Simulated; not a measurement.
# CH6SSi2: a few dozen steps of dynamics

What does CH6SSi2 do in its first 25 fs with a Langevin thermostat, with the temperature set to 700 K?

Method: BLYP/6-31G* with D4 dispersion; program: unnamed code, Gaussian basis.

**1. The relaxed structure**

The geometry comes from an earlier relaxation with PBE0-D4 in a triple-zeta def2 set; it is a stationary point, not always the lowest conformer.

SMILES `C1[SiH2][SiH2]S1`, 10 atoms, charge 0, spin multiplicity 1.

Atoms are counted from 1 here; the program's logs count them from 0.

Bond lengths: C1–Si2 1.899 Å, C1–S4 1.842 Å, C1–H5 1.091 Å, C1–H6 1.091 Å, Si2–Si3 2.320 Å, Si2–H7 1.487 Å, Si2–H8 1.490 Å, Si3–S4 2.160 Å, Si3–H9 1.490 Å, Si3–H10 1.487 Å. Angles: Si2–C1–S4 100.0°, Si2–C1–H5 113.5°, Si2–C1–H6 115.1°, S4–C1–H5 109.8°, S4–C1–H6 109.3°, H5–C1–H6 108.8°, C1–Si2–Si3 84.4°, C1–Si2–H7 110.3°, C1–Si2–H8 116.0°, Si3–Si2–H7 111.7°, Si3–Si2–H8 123.6°, H7–Si2–H8 108.7°, Si2–Si3–S4 79.4°, Si2–Si3–H9 118.5°, Si2–Si3–H10 121.5°, S4–Si3–H9 113.8°, S4–Si3–H10 113.2°, H9–Si3–H10 107.8° and more.

Coordinates:

```xyz
10

C    -0.5767    1.2621    0.0933
Si   -0.8313   -0.5201   -0.5103
Si    1.3243   -0.8553    0.2796
S     0.8305    1.0083    1.2539
H    -0.2827    1.9513   -0.6995
H    -1.4196    1.6914    0.6364
H    -1.8399   -1.2120    0.3361
H    -1.2188   -0.6772   -1.9406
H     2.4582   -0.7497   -0.6806
H     1.6390   -1.9502    1.2346
```

**2. The run**

File in.yaml:

```yaml
crystal:
  periodic: [false, false, false]
  atoms:
    - {symbol: C, position_ang: [-0.576707, 1.262134, 0.093251]}
    - {symbol: Si, position_ang: [-0.831310, -0.520086, -0.510280]}
    - {symbol: Si, position_ang: [1.324299, -0.855283, 0.279612]}
    - {symbol: S, position_ang: [0.830541, 1.008261, 1.253902]}
    - {symbol: H, position_ang: [-0.282671, 1.951333, -0.699479]}
    - {symbol: H, position_ang: [-1.419630, 1.691401, 0.636377]}
    - {symbol: H, position_ang: [-1.839852, -1.211985, 0.336059]}
    - {symbol: H, position_ang: [-1.218813, -0.677177, -1.940562]}
    - {symbol: H, position_ang: [2.458209, -0.749715, -0.680601]}
    - {symbol: H, position_ang: [1.639035, -1.950183, 1.234624]}
basis:
  gaussian: {orbitals: "6-31G*"}
hamiltonian: {xc: {name: BLYP}, dispersion: d4}
md: {timestep: 0.5 fs, n_steps: 50, ensemble: nvt_langevin, temperature: 700, initial_velocities: maxwell_boltzmann, friction: 0.01, seed: 214}
```

Started as:

```console
$ dft run in.yaml --threads 2 --pin off --events-out ev --progress --plain --max-ram 4352MiB
```

What it wrote:

```text
Functional definition: BLYP
  name "BLYP"
  cite "Becke, Phys. Rev. A 38, 3098 (1988) doi:10.1103/PhysRevA.38.3098"
  cite "Lee, Yang & Parr, Phys. Rev. B 37, 785 (1988) doi:10.1103/PhysRevB.37.785"
  parameter beta = 0.0042
  parameter a = 0.04918
  parameter b = 0.132
  parameter c = 0.2533
  parameter d = 0.349
  exchange = b88_x(beta = beta)
  correlation = lyp_c(a = a, b = b, c = c, d = d)
1053 factors; their error is unknown
mean field evaluation 1: about -27717.2569 eV, gradient 4.6e1 eV
mean field evaluation 2: about -27706.0413 eV, gradient 7.5e1 eV
mean field evaluation 4: about -27722.7419 eV, gradient 2.9e0 eV
mean field evaluation 8: about -27722.7753 eV, gradient 5.3e-2 eV
mean field evaluation 16: about -27722.6778 eV, gradient 6.0e-5 eV
mean field -27722.67779617 eV, -1018.7896179033 hartree, gradient 6.0e-5 eV, S^2 0.000000; 0 other end points of the search recorded, 0 dependent functions left out
the calculation of the forces begins
reference -27722.67813939 eV, -1018.7896305163 hartree; 28, 28 occupied and 56, 56 virtual orbitals, 1053 factors
md step     0: t =     0.00 fs  T =   630.0 K  F+E_penalty+E_count = -27723.29609598 eV  E_kin = 0.814338 eV  (27 SCF iters)
these checks for a lower state are left out or cut short: starts, cluster_reference, orbital_swaps, neighbouring_geometries, increment
1053 factors; their error is unknown
mean field -27722.66157475 eV, -1018.7890217771 hartree, gradient 1.1e-5 eV, S^2 0.000000; 0 other end points of the search recorded, 0 dependent functions left out
the calculation of the forces begins
reference -27722.66191833 eV, -1018.7890344034 hartree; 28, 28 occupied and 56, 56 virtual orbitals, 1053 factors
md step     1: t =     0.50 fs  T =   583.7 K  F+E_penalty+E_count = -27723.27997986 eV  E_kin = 0.754540 eV  (30 SCF iters, 3 dispersion substeps)
these checks for a lower state are left out or cut short: starts, cluster_reference, orbital_swaps, neighbouring_geometries, increment
1053 factors; their error is unknown
mean field -27722.61992351 eV, -1018.7874911223 hartree, gradient 1.1e-5 eV, S^2 0.000000; 0 other end points of the search recorded, 0 dependent functions left out
the calculation of the forces begins
reference -27722.62026752 eV, -1018.7875037643 hartree; 28, 28 occupied and 56, 56 virtual orbitals, 1053 factors
md step     2: t =     1.00 fs  T =   588.7 K  F+E_penalty+E_count = -27723.23834543 eV  E_kin = 0.760943 eV  (31 SCF iters, 3 dispersion substeps)
[... from here on, the SCF cycles and remarks between the steps are left out ...]
md step     3: t =     1.50 fs  T =   552.0 K  F+E_penalty+E_count = -27723.18022456 eV  E_kin = 0.713561 eV  (30 SCF iters, 3 dispersion substeps)
md step     4: t =     2.00 fs  T =   501.8 K  F+E_penalty+E_count = -27723.12154505 eV  E_kin = 0.648676 eV  (30 SCF iters, 3 dispersion substeps)
md step     5: t =     2.50 fs  T =   442.7 K  F+E_penalty+E_count = -27723.07720869 eV  E_kin = 0.572205 eV  (30 SCF iters, 3 dispersion substeps)
md step     6: t =     3.00 fs  T =   430.8 K  F+E_penalty+E_count = -27723.05202853 eV  E_kin = 0.556852 eV  (30 SCF iters, 3 dispersion substeps)
md step     7: t =     3.50 fs  T =   451.0 K  F+E_penalty+E_count = -27723.03816633 eV  E_kin = 0.582956 eV  (31 SCF iters, 3 dispersion substeps)
md step     8: t =     4.00 fs  T =   493.7 K  F+E_penalty+E_count = -27723.02560358 eV  E_kin = 0.638099 eV  (30 SCF iters, 3 dispersion substeps)
md step     9: t =     4.50 fs  T =   474.6 K  F+E_penalty+E_count = -27723.01356090 eV  E_kin = 0.613473 eV  (30 SCF iters, 3 dispersion substeps)
md step    10: t =     5.00 fs  T =   452.6 K  F+E_penalty+E_count = -27723.00100785 eV  E_kin = 0.585021 eV  (31 SCF iters, 3 dispersion substeps)
md step    11: t =     5.50 fs  T =   445.3 K  F+E_penalty+E_count = -27722.98711858 eV  E_kin = 0.575610 eV  (30 SCF iters, 3 dispersion substeps)
md step    12: t =     6.00 fs  T =   463.6 K  F+E_penalty+E_count = -27722.97136928 eV  E_kin = 0.599286 eV  (30 SCF iters, 3 dispersion substeps)
md step    13: t =     6.50 fs  T =   435.2 K  F+E_penalty+E_count = -27722.95493019 eV  E_kin = 0.562549 eV  (30 SCF iters, 3 dispersion substeps)
md step    14: t =     7.00 fs  T =   433.4 K  F+E_penalty+E_count = -27722.94301627 eV  E_kin = 0.560227 eV  (31 SCF iters, 3 dispersion substeps)
md step    15: t =     7.50 fs  T =   429.8 K  F+E_penalty+E_count = -27722.93883782 eV  E_kin = 0.555548 eV  (32 SCF iters, 3 dispersion substeps)
md step    16: t =     8.00 fs  T =   440.3 K  F+E_penalty+E_count = -27722.94611941 eV  E_kin = 0.569176 eV  (31 SCF iters, 3 dispersion substeps)
md step    17: t =     8.50 fs  T =   418.8 K  F+E_penalty+E_count = -27722.96326830 eV  E_kin = 0.541285 eV  (28 SCF iters, 3 dispersion substeps)
md step    18: t =     9.00 fs  T =   423.5 K  F+E_penalty+E_count = -27722.98494465 eV  E_kin = 0.547385 eV  (30 SCF iters, 3 dispersion substeps)
md step    19: t =     9.50 fs  T =   420.3 K  F+E_penalty+E_count = -27723.00484610 eV  E_kin = 0.543267 eV  (31 SCF iters, 3 dispersion substeps)
md step    20: t =    10.00 fs  T =   423.8 K  F+E_penalty+E_count = -27723.01611733 eV  E_kin = 0.547778 eV  (31 SCF iters, 3 dispersion substeps)
md step    21: t =    10.50 fs  T =   399.1 K  F+E_penalty+E_count = -27723.01664193 eV  E_kin = 0.515865 eV  (31 SCF iters, 3 dispersion substeps)
md step    22: t =    11.00 fs  T =   395.0 K  F+E_penalty+E_count = -27723.00950316 eV  E_kin = 0.510569 eV  (30 SCF iters, 3 dispersion substeps)
md step    23: t =    11.50 fs  T =   385.5 K  F+E_penalty+E_count = -27722.99842574 eV  E_kin = 0.498267 eV  (31 SCF iters, 3 dispersion substeps)
md step    24: t =    12.00 fs  T =   385.1 K  F+E_penalty+E_count = -27722.98433945 eV  E_kin = 0.497771 eV  (31 SCF iters, 3 dispersion substeps)
md step    25: t =    12.50 fs  T =   372.6 K  F+E_penalty+E_count = -27722.97282187 eV  E_kin = 0.481637 eV  (32 SCF iters, 3 dispersion substeps)
md step    26: t =    13.00 fs  T =   445.0 K  F+E_penalty+E_count = -27722.97425173 eV  E_kin = 0.575216 eV  (32 SCF iters, 3 dispersion substeps)
md step    27: t =    13.50 fs  T =   478.3 K  F+E_penalty+E_count = -27722.99189500 eV  E_kin = 0.618311 eV  (31 SCF iters, 3 dispersion substeps)
md step    28: t =    14.00 fs  T =   488.5 K  F+E_penalty+E_count = -27723.02033535 eV  E_kin = 0.631390 eV  (32 SCF iters, 3 dispersion substeps)
md step    29: t =    14.50 fs  T =   532.5 K  F+E_penalty+E_count = -27723.05086356 eV  E_kin = 0.688310 eV  (32 SCF iters, 3 dispersion substeps)
md step    30: t =    15.00 fs  T =   531.2 K  F+E_penalty+E_count = -27723.07556797 eV  E_kin = 0.686609 eV  (32 SCF iters, 3 dispersion substeps)
md step    31: t =    15.50 fs  T =   558.9 K  F+E_penalty+E_count = -27723.08813578 eV  E_kin = 0.722432 eV  (32 SCF iters, 3 dispersion substeps)
md step    32: t =    16.00 fs  T =   596.7 K  F+E_penalty+E_count = -27723.08283943 eV  E_kin = 0.771313 eV  (31 SCF iters, 3 dispersion substeps)
md step    33: t =    16.50 fs  T =   594.0 K  F+E_penalty+E_count = -27723.05927266 eV  E_kin = 0.767794 eV  (31 SCF iters, 3 dispersion substeps)
md step    34: t =    17.00 fs  T =   577.7 K  F+E_penalty+E_count = -27723.01884539 eV  E_kin = 0.746768 eV  (32 SCF iters, 3 dispersion substeps)
md step    35: t =    17.50 fs  T =   564.7 K  F+E_penalty+E_count = -27722.97141130 eV  E_kin = 0.729966 eV  (30 SCF iters, 3 dispersion substeps)
md step    36: t =    18.00 fs  T =   527.0 K  F+E_penalty+E_count = -27722.92992011 eV  E_kin = 0.681154 eV  (31 SCF iters, 3 dispersion substeps)
md step    37: t =    18.50 fs  T =   512.0 K  F+E_penalty+E_count = -27722.90224572 eV  E_kin = 0.661749 eV  (32 SCF iters, 3 dispersion substeps)
md step    38: t =    19.00 fs  T =   485.5 K  F+E_penalty+E_count = -27722.88714908 eV  E_kin = 0.627587 eV  (31 SCF iters, 3 dispersion substeps)
md step    39: t =    19.50 fs  T =   431.9 K  F+E_penalty+E_count = -27722.88109736 eV  E_kin = 0.558210 eV  (32 SCF iters, 3 dispersion substeps)
md step    40: t =    20.00 fs  T =   421.7 K  F+E_penalty+E_count = -27722.88287831 eV  E_kin = 0.545124 eV  (32 SCF iters, 3 dispersion substeps)
md step    41: t =    20.50 fs  T =   434.6 K  F+E_penalty+E_count = -27722.88613411 eV  E_kin = 0.561727 eV  (32 SCF iters, 3 dispersion substeps)
md step    42: t =    21.00 fs  T =   431.4 K  F+E_penalty+E_count = -27722.88653968 eV  E_kin = 0.557578 eV  (32 SCF iters, 3 dispersion substeps)
md step    43: t =    21.50 fs  T =   425.9 K  F+E_penalty+E_count = -27722.88566723 eV  E_kin = 0.550507 eV  (32 SCF iters, 3 dispersion substeps)
md step    44: t =    22.00 fs  T =   414.7 K  F+E_penalty+E_count = -27722.88170893 eV  E_kin = 0.536001 eV  (32 SCF iters, 3 dispersion substeps)
md step    45: t =    22.50 fs  T =   408.7 K  F+E_penalty+E_count = -27722.86892290 eV  E_kin = 0.528348 eV  (32 SCF iters, 3 dispersion substeps)
md step    46: t =    23.00 fs  T =   409.4 K  F+E_penalty+E_count = -27722.84452179 eV  E_kin = 0.529192 eV  (32 SCF iters, 3 dispersion substeps)
md step    47: t =    23.50 fs  T =   356.1 K  F+E_penalty+E_count = -27722.81242154 eV  E_kin = 0.460247 eV  (32 SCF iters, 3 dispersion substeps)
md step    48: t =    24.00 fs  T =   342.1 K  F+E_penalty+E_count = -27722.77940390 eV  E_kin = 0.442193 eV  (32 SCF iters, 3 dispersion substeps)
md step    49: t =    24.50 fs  T =   320.1 K  F+E_penalty+E_count = -27722.74903965 eV  E_kin = 0.413719 eV  (32 SCF iters, 3 dispersion substeps)
these checks for a lower state are left out or cut short: starts, cluster_reference, orbital_swaps, neighbouring_geometries, increment
1053 factors; their error is unknown
mean field -27722.13251041 eV, -1018.7695790214 hartree, gradient 1.3e-5 eV, S^2 0.000000; 0 other end points of the search recorded, 0 dependent functions left out
the calculation of the forces begins
reference -27722.13286389 eV, -1018.7695920114 hartree; 28, 28 occupied and 56, 56 virtual orbitals, 1053 factors
1053 factors; their error is unknown
mean field evaluation 416: about -27722.2302 eV, gradient 3.4e-1 eV
mean field -27722.13251041 eV, -1018.7695790214 hartree, gradient 1.5e-5 eV, S^2 0.000000; 1 other end points of the search recorded, 0 dependent functions left out
the calculation of the forces begins
reference -27722.13286389 eV, -1018.7695920114 hartree; 28, 28 occupied and 56, 56 virtual orbitals, 1053 factors
md step    50: t =    25.00 fs  T =   297.3 K  F+E_penalty+E_count = -27722.72536499 eV  E_kin = 0.384352 eV  (30 SCF iters, 3 dispersion substeps)
Total energy: -27722.72571847 eV, -1018.7913790154 hartree
Atom 0 at    -0.582110     1.369013     0.135480 Å, force     1.799042    -0.878212    -1.885399 eV/Å
Atom 1 at    -0.882144    -0.435282    -0.623124 Å, force    -0.173353    -0.221275     1.182438 eV/Å
Atom 2 at     1.316103    -0.990075     0.239168 Å, force     0.287714    -0.751262     0.136979 eV/Å
Atom 3 at     1.014305     1.059002     1.275248 Å, force    -0.564313    -0.727963    -1.216468 eV/Å
Atom 4 at    -0.409457     2.061111    -0.765769 Å, force     0.347949    -0.583965     1.204326 eV/Å
Atom 5 at    -1.291055     1.834328     0.756497 Å, force    -1.359499     0.493677     1.037074 eV/Å
Atom 6 at    -1.836745    -1.337371     0.197543 Å, force     0.386705     0.569684    -0.234801 eV/Å
Atom 7 at    -1.497720    -0.481663    -1.994759 Å, force     0.345023     0.106928    -0.084650 eV/Å
Atom 8 at     2.626240    -1.230435    -0.574025 Å, force    -0.711360     0.599466     0.231550 eV/Å
Atom 9 at     1.412638    -2.361883     1.094445 Å, force    -0.357910     1.392923    -0.371049 eV/Å
Dipole moment:    -0.227799    -0.017581    -0.305707 e Å
```

It took 34 s on 2 threads of AMD EPYC 9B45, shared host.

**3. The trajectory**

One row in 4; energies are counted from the first frame:

```
time (fs)  T (K)  potential (meV)  Si3–H10 (Å)
      0.0    630              0.0        1.487
      2.0    502            174.6        1.449
      4.0    494            270.5        1.449
      6.0    464            324.7        1.491
      8.0    440            350.0        1.558
     10.0    424            280.0        1.607
     12.0    385            311.8        1.602
     14.0    488            275.8        1.538
     16.0    597            213.3        1.446
     18.0    527            366.2        1.395
     20.0    422            413.2        1.436
     22.0    415            414.4        1.525
     24.0    342            516.7        1.598
```

Positions (Å) and forces (eV/Å) at 25.0 fs:

```xyz
10

C    -0.582    1.369    0.135    1.799   -0.878   -1.885
Si   -0.882   -0.435   -0.623   -0.173   -0.221    1.182
Si    1.316   -0.990    0.239    0.288   -0.751    0.137
S     1.014    1.059    1.275   -0.564   -0.728   -1.216
H    -0.409    2.061   -0.766    0.348   -0.584    1.204
H    -1.291    1.834    0.756   -1.359    0.494    1.037
H    -1.837   -1.337    0.198    0.387    0.570   -0.235
H    -1.498   -0.482   -1.995    0.345    0.107   -0.085
H     2.626   -1.230   -0.574   -0.711    0.599    0.232
H     1.413   -2.362    1.094   -0.358    1.393   -0.371
```

**4. What came out**

```
                         quantity                          value
                           length             50 steps of 0.5 fs
temperature, first and last frame                     630, 297 K
         temperature, second half  mean 460 K, from 297 to 597 K
           swing of the potential                        571 meV
                 range of Si3–H10               1.395 to 1.619 Å
```

The temperature starts at 630 K and ranges from 297 to 630 K; in so small a system it swings widely. Si3–H10 swings most, by 0.22 Å; no bond breaks. A run of 25 fs gives no averages.
